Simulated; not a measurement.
# YTl: a two-dimensional strain map

This session takes YTl and sets out to strain the cell in the xy plane and along z independently.

Computed with an electronic-structure code (DFT r2SCAN, scalar-relativistic, plane waves, PAW, unless a step's input says otherwise).

**1. The starting structure**

It takes space group Pm-3m (No. 221, cubic). Conventional cell: a = 3.751 Å, b = 3.751 Å, c = 3.751 Å, α = 90.00°, β = 90.00°, γ = 90.00°. Y (site symmetry m-3m) is surrounded by 8 Tl at 3.25 Å. Tl (site symmetry m-3m) has 8 Y at 3.25 Å in its first shell of neighbours.

Coordinates:

```
Y Tl
1.0
     3.75100    0.00000    0.00000
     0.00000    3.75100    0.00000
     0.00000    0.00000    3.75100
Y Tl
1 1
Direct
  0.50000 0.50000 0.50000
  0.00000 0.00000 0.00000
```

No relaxation comes first: the listed cell is the starting point.

**2. The reference cell**

The reference gives a free energy of -15319.2556 eV, pressure 1.57 GPa, largest force 0.000 eV/Å and gap on the mesh none (metal). It was computed beforehand with the settings of the runs below.

**3. Setting up a two-dimensional strain map**

The cell is strained by p along both x and y and by q along z, with fractional coordinates fixed.

**4. p = -0.080, q = -0.080**

Contents of input.yaml:

```yaml
crystal:
  lattice:
    - [3.45092, 0.0, 0.0]
    - [0.0, 3.45092, 0.0]
    - [0.0, 0.0, 3.45092]
  atoms:
    - { symbol: "Y", position: [0.5, 0.5, 0.5] }
    - { symbol: Tl, position: [0.0, 0.0, 0.0] }
basis:
  ecutwfc: 500
kpoints:
  mp_grid: { grid: [12, 12, 12] }
hamiltonian:
  xc: r2scan
scf:
  occupations: { method: gaussian, width: 0.15 }
output:
  forces: true
  stress: true
  eigenvalues: true
```

Launch:

```console
dft run input.yaml --threads 1 --pin off --max-ram 2560MiB --backend cpu --events-out ev --progress --plain --runs-dir out
```

The program printed, shortened:

```text
Warning: RAYON_NUM_THREADS=1 ignored (pool sized by the plan → 1); use --threads N
[...]
Pseudopotentials: kind: paw
Pseudopotential: Y, paw, valence charge 11, recommended cutoff 500 eV (meta_gga), Y.paw
Pseudopotential: Tl, paw, valence charge 13, recommended cutoff 500 eV (meta_gga), Tl.paw
Functional definition: r2SCAN
[...]
Crystal: 2 atoms, lattice volume = 41.096 Å³
Basis set: ecut = 500 eV, 1021 PW (Γ), exchange–correlation on 108×108×108 points (64 copies of the dense FFT grid, shifted against one another)
Bands: 16, of which v1, the nominal top of the filled ones, is band 12 counted from 1 (11 counted from 0)
Symmetry: 48 space group operations
[...]
SCF converged after 7 iterations
Free energy (F): -15318.288635 eV
[...]
E sigma→0 (E₀):  -15318.283027 eV
Entropy (-TS):   -0.011218 eV (-5.609 meV/atom)
Fermi energy:    16.130555 eV
[...]
--- Forces (eV/Å), atoms counted from 1 ---
  atom   1  Y      0.00000000     0.00000000     0.00000000
  atom   2  Tl    -0.00000000     0.00000000    -0.00000000
[...]
--- Stress (GPa, compression-positive) ---
       31.049836      -0.000000       0.000000
        0.000000      31.049836      -0.000000
        0.000000      -0.000000      31.049836
  P = ⅓ Tr σ = 31.0498 GPa (310.498 kbar)
--- Band table (eV; the first three rows and the last of 84) ---
  k-point 0: bands = ["-27.7167", "-6.9898", "-6.9898", "-6.9898", "3.1068", "3.1068", "3.6902", "3.6902", "3.6902", "5.3659", "16.0148", "16.0148", "20.3662", "20.3662", "20.3662", "21.1082"]
[...]
```

It took 9.1 s on 1 thread of Arm Neoverse V2, shared host; peak memory 0.4 GiB.

**5. p = -0.080, q = 0.000**

Changes to input.yaml since step 4:

```diff
@@ -4,3 +4,3 @@
     - [0.0, 3.45092, 0.0]
-    - [0.0, 0.0, 3.45092]
+    - [0.0, 0.0, 3.751]
   atoms:
```

Launch:

```console
dft run input.yaml --threads 1 --pin off --max-ram 2560MiB --backend cpu --events-out ev --progress --plain --runs-dir out
```

The program printed, shortened:

```text
Warning: RAYON_NUM_THREADS=1 ignored (pool sized by the plan → 1); use --threads N
[...]
[... 4 set-up lines as earlier in the session ...]
[...]
Crystal: 2 atoms, lattice volume = 44.670 Å³
[...]
  atom   2  Tl    -0.00000000    -0.00000000     0.00000000
[...]
--- Stress (GPa, compression-positive) ---
       17.607687       0.000000       0.000000
        0.000000      17.607687       0.000000
        0.000000       0.000000      18.144623
  P = ⅓ Tr σ = 17.7867 GPa (177.867 kbar)
--- Band table (eV; the first three rows and the last of 196) ---
  k-point 0: bands = ["-29.4361", "-8.8061", "-8.6461", "-8.6461", "1.9173", "2.0078", "2.4147", "2.4147", "2.4956", "4.3362", "14.5752", "14.5772", "17.3453", "19.1166", "19.1166", "19.1705"]
[...]
```

Run time: 22 s. Hardware: 1 thread of Arm Neoverse V2, shared host; peak memory 0.49 GiB.

**6. Point p = -0.080, q = 0.080**

Changes to input.yaml since step 5:

```diff
@@ -4,3 +4,3 @@
     - [0.0, 3.45092, 0.0]
-    - [0.0, 0.0, 3.751]
+    - [0.0, 0.0, 4.05108]
   atoms:
```

Launch:

```console
dft run input.yaml --threads 1 --pin off --max-ram 2560MiB --backend cpu --events-out ev --progress --plain --runs-dir out
```

The program printed, shortened:

```text
[...]
SCF converged after 8 iterations
Free energy (F): -15319.122580 eV
[...]
E sigma→0 (E₀):  -15319.116809 eV
Entropy (-TS):   -0.011543 eV (-5.771 meV/atom)
Fermi energy:    13.464200 eV
[...]
--- Forces (eV/Å), atoms counted from 1 ---
  atom   1  Y      0.00000000    -0.00000000     0.00000000
  atom   2  Tl    -0.00000000     0.00000000     0.00000000
[...]
--- Stress (GPa, compression-positive) ---
        8.311544       0.000000       0.000000
        0.000000       8.311544       0.000000
        0.000000       0.000000       9.051197
  P = ⅓ Tr σ = 8.5581 GPa (85.581 kbar)
--- Band table (eV; the first three rows and the last of 196) ---
  k-point 0: bands = ["-30.9489", "-10.3400", "-10.1133", "-10.1133", "0.8832", "1.0275", "1.3485", "1.3485", "1.4566", "3.4679", "13.2057", "13.3143", "14.9055", "17.4754", "17.4754", "18.1829"]
[...]
```

Run time: 21 s. Hardware: 1 thread of Arm Neoverse V2, shared host; peak memory 0.49 GiB.

**7. p = 0.000, q = -0.080**

Changes to input.yaml since step 6:

```diff
@@ -2,5 +2,5 @@
   lattice:
-    - [3.45092, 0.0, 0.0]
-    - [0.0, 3.45092, 0.0]
-    - [0.0, 0.0, 4.05108]
+    - [3.751, 0.0, 0.0]
+    - [0.0, 3.751, 0.0]
+    - [0.0, 0.0, 3.45092]
   atoms:
```

Launch:

```console
dft run input.yaml --threads 1 --pin off --max-ram 2560MiB --backend cpu --events-out ev --progress --plain --runs-dir out
```

The program printed, shortened:

```text
Warning: RAYON_NUM_THREADS=1 ignored (pool sized by the plan → 1); use --threads N
[...]
[... 4 set-up lines as earlier in the session ...]
[...]
Crystal: 2 atoms, lattice volume = 48.554 Å³
[...]
  atom   2  Tl     0.00000000     0.00000000     0.00000000
[...]
--- Stress (GPa, compression-positive) ---
        7.345682       0.000000       0.000000
        0.000000       7.345682       0.000000
        0.000000       0.000000      10.180348
  P = ⅓ Tr σ = 8.2906 GPa (82.906 kbar)
--- Band table (eV; the first three rows and the last of 196) ---
  k-point 0: bands = ["-31.0394", "-10.3442", "-10.3442", "-10.2010", "0.8086", "0.9132", "1.1789", "1.2643", "1.2643", "3.4067", "13.2083", "13.2999", "16.2636", "16.2636", "17.2288", "17.7443"]
[...]
```

Wall time 20 s (1 thread of Arm Neoverse V2, shared host); peak memory 0.51 GiB.

**8. At p = 0.000, q = 0.080**

Changes to input.yaml since step 7:

```diff
@@ -4,3 +4,3 @@
     - [0.0, 3.751, 0.0]
-    - [0.0, 0.0, 3.45092]
+    - [0.0, 0.0, 4.05108]
   atoms:
```

Launch:

```console
dft run input.yaml --threads 1 --pin off --max-ram 2560MiB --backend cpu --events-out ev --progress --plain --runs-dir out
```

The program printed, shortened:

```text
[...]
SCF converged after 8 iterations
Free energy (F): -15319.227291 eV
[...]
E sigma→0 (E₀):  -15319.218850 eV
Entropy (-TS):   -0.016883 eV (-8.442 meV/atom)
Fermi energy:    11.082001 eV
[...]
--- Forces (eV/Å), atoms counted from 1 ---
  atom   1  Y      0.00000000     0.00000000     0.00000000
  atom   2  Tl    -0.00000000    -0.00000000     0.00000000
[...]
--- Stress (GPa, compression-positive) ---
       -2.687570       0.000000       0.000000
        0.000000      -2.687570       0.000000
        0.000000       0.000000      -3.174142
  P = ⅓ Tr σ = -2.8498 GPa (-28.498 kbar)
--- Band table (eV; the first three rows and the last of 196) ---
  k-point 0: bands = ["-33.9155", "-13.2064", "-13.1277", "-13.1277", "-1.0739", "-1.0169", "-0.8355", "-0.8355", "-0.7990", "1.8807", "10.9775", "10.9909", "13.0715", "14.4424", "14.4424", "14.5452"]
[...]
```

It took 27 s on 1 thread of Arm Neoverse V2, shared host; peak memory 0.56 GiB.

**9. p = 0.080, q = -0.080**

Changes to input.yaml since step 8:

```diff
@@ -2,5 +2,5 @@
   lattice:
-    - [3.751, 0.0, 0.0]
-    - [0.0, 3.751, 0.0]
-    - [0.0, 0.0, 4.05108]
+    - [4.05108, 0.0, 0.0]
+    - [0.0, 4.05108, 0.0]
+    - [0.0, 0.0, 3.45092]
   atoms:
```

Launch:

```console
dft run input.yaml --threads 1 --pin off --max-ram 2560MiB --backend cpu --events-out ev --progress --plain --runs-dir out
```

The program printed, shortened:

```text
Warning: RAYON_NUM_THREADS=1 ignored (pool sized by the plan → 1); use --threads N
[...]
[... 4 set-up lines as earlier in the session ...]
[...]
Crystal: 2 atoms, lattice volume = 56.634 Å³
[...]
  atom   2  Tl    -0.00000000     0.00000000     0.00000000
[...]
--- Stress (GPa, compression-positive) ---
       -3.981655       0.000000       0.000000
        0.000000      -3.981655       0.000000
        0.000000       0.000000       0.805869
  P = ⅓ Tr σ = -2.3858 GPa (-23.858 kbar)
--- Band table (eV; the first three rows and the last of 196) ---
  k-point 0: bands = ["-33.7786", "-13.0707", "-13.0707", "-12.8680", "-1.1216", "-0.9368", "-0.8285", "-0.7152", "-0.7152", "1.9062", "10.8078", "11.1177", "13.1061", "13.1061", "14.1590", "15.0722"]
[...]
```

It took 26 s on 1 thread of Arm Neoverse V2, shared host; peak memory 0.54 GiB.

**10. p = 0.080, q = 0.000**

Changes to input.yaml since step 9:

```diff
@@ -4,3 +4,3 @@
     - [0.0, 4.05108, 0.0]
-    - [0.0, 0.0, 3.45092]
+    - [0.0, 0.0, 3.751]
   atoms:
```

Launch:

```console
dft run input.yaml --threads 1 --pin off --max-ram 2560MiB --backend cpu --events-out ev --progress --plain --runs-dir out
```

The program printed, shortened:

```text
[...]
SCF converged after 7 iterations
Free energy (F): -15319.094356 eV
[...]
E sigma→0 (E₀):  -15319.086359 eV
Entropy (-TS):   -0.015993 eV (-7.996 meV/atom)
Fermi energy:    10.074770 eV
[...]
--- Forces (eV/Å), atoms counted from 1 ---
  atom   1  Y      0.00000000     0.00000000     0.00000000
  atom   2  Tl    -0.00000000    -0.00000000     0.00000000
[...]
--- Stress (GPa, compression-positive) ---
       -6.391247       0.000000       0.000000
        0.000000      -6.391247       0.000000
        0.000000       0.000000      -4.734451
  P = ⅓ Tr σ = -5.8390 GPa (-58.390 kbar)
--- Band table (eV; the first three rows and the last of 196) ---
  k-point 0: bands = ["-35.1763", "-14.4287", "-14.4287", "-14.3509", "-1.9377", "-1.8776", "-1.7607", "-1.7221", "-1.7221", "1.2365", "9.9423", "10.0511", "12.3580", "12.3580", "13.0168", "13.3859"]
[...]
```

Wall time 22 s (1 thread of Arm Neoverse V2, shared host); peak memory 0.56 GiB.

**11. Point p = 0.080, q = 0.080**

Changes to input.yaml since step 10:

```diff
@@ -4,3 +4,3 @@
     - [0.0, 4.05108, 0.0]
-    - [0.0, 0.0, 3.751]
+    - [0.0, 0.0, 4.05108]
   atoms:
```

Launch:

```console
dft run input.yaml --threads 1 --pin off --max-ram 2560MiB --backend cpu --events-out ev --progress --plain --runs-dir out
```

The program printed, shortened:

```text
[...]
SCF converged after 7 iterations
Free energy (F): -15318.892968 eV
[...]
E sigma→0 (E₀):  -15318.883654 eV
Entropy (-TS):   -0.018627 eV (-9.313 meV/atom)
Fermi energy:    9.161353 eV
[...]
--- Forces (eV/Å), atoms counted from 1 ---
  atom   1  Y      0.00000000     0.00000000     0.00000000
  atom   2  Tl    -0.00000000     0.00000000     0.00000000
[...]
--- Stress (GPa, compression-positive) ---
       -7.902300      -0.000000       0.000000
        0.000000      -7.902300       0.000000
        0.000000       0.000000      -7.902300
  P = ⅓ Tr σ = -7.9023 GPa (-79.023 kbar)
--- Band table (eV; the first three rows and the last of 84) ---
  k-point 0: bands = ["-36.3633", "-15.5814", "-15.5814", "-15.5814", "-2.7219", "-2.7219", "-2.5987", "-2.5987", "-2.5987", "0.6502", "9.1166", "9.1166", "11.7221", "11.7221", "11.7221", "12.0300"]
[...]
```

Wall time 11 s (1 thread of Arm Neoverse V2, shared host); peak memory 0.48 GiB.

**12. At p = -0.080, q = -0.040**

Changes to input.yaml since step 11:

```diff
@@ -2,5 +2,5 @@
   lattice:
-    - [4.05108, 0.0, 0.0]
-    - [0.0, 4.05108, 0.0]
-    - [0.0, 0.0, 4.05108]
+    - [3.45092, 0.0, 0.0]
+    - [0.0, 3.45092, 0.0]
+    - [0.0, 0.0, 3.60096]
   atoms:
```

Launch:

```console
dft run input.yaml --threads 1 --pin off --max-ram 2560MiB --backend cpu --events-out ev --progress --plain --runs-dir out
```

The program printed, shortened:

```text
[...]
SCF converged after 7 iterations
Free energy (F): -15318.590656 eV
[...]
E sigma→0 (E₀):  -15318.585495 eV
Entropy (-TS):   -0.010321 eV (-5.160 meV/atom)
Fermi energy:    15.411191 eV
[...]
--- Forces (eV/Å), atoms counted from 1 ---
  atom   1  Y      0.00000000     0.00000000     0.00000000
  atom   2  Tl    -0.00000000     0.00000000     0.00000000
[...]
--- Stress (GPa, compression-positive) ---
       24.003890       0.000000       0.000000
        0.000000      24.003890       0.000000
        0.000000       0.000000      23.386359
  P = ⅓ Tr σ = 23.7980 GPa (237.980 kbar)
--- Band table (eV; the first three rows and the last of 196) ---
  k-point 0: bands = ["-28.5997", "-7.9345", "-7.8387", "-7.8387", "2.4858", "2.5371", "3.0165", "3.0165", "3.0669", "4.8262", "15.2675", "15.2781", "18.7752", "19.7399", "19.7399", "20.0685"]
[...]
```

Run time: 17 s. Hardware: 1 thread of Arm Neoverse V2, shared host; peak memory 0.48 GiB.

**13. At p = -0.080, q = 0.040**

Changes to input.yaml since step 12:

```diff
@@ -4,3 +4,3 @@
     - [0.0, 3.45092, 0.0]
-    - [0.0, 0.0, 3.60096]
+    - [0.0, 0.0, 3.90104]
   atoms:
```

Launch:

```console
dft run input.yaml --threads 1 --pin off --max-ram 2560MiB --backend cpu --events-out ev --progress --plain --runs-dir out
```

The program printed, shortened:

```text
[...]
SCF converged after 8 iterations
Free energy (F): -15318.996503 eV
[...]
E sigma→0 (E₀):  -15318.990852 eV
Entropy (-TS):   -0.011302 eV (-5.651 meV/atom)
Fermi energy:    14.065923 eV
[...]
--- Forces (eV/Å), atoms counted from 1 ---
  atom   1  Y      0.00000000    -0.00000000     0.00000000
  atom   2  Tl    -0.00000000     0.00000000     0.00000000
[...]
--- Stress (GPa, compression-positive) ---
       12.378200       0.000000       0.000000
        0.000000      12.378200       0.000000
        0.000000       0.000000      13.525474
  P = ⅓ Tr σ = 12.7606 GPa (127.606 kbar)
--- Band table (eV; the first three rows and the last of 196) ---
  k-point 0: bands = ["-30.2197", "-9.6058", "-9.4051", "-9.4051", "1.3853", "1.5061", "1.8624", "1.8624", "1.9610", "3.8853", "13.8867", "13.9274", "16.0609", "18.2545", "18.2545", "18.6533"]
[...]
```

Run time: 20 s. Hardware: 1 thread of Arm Neoverse V2, shared host; peak memory 0.49 GiB.

(Continued in part 2 of 3.)
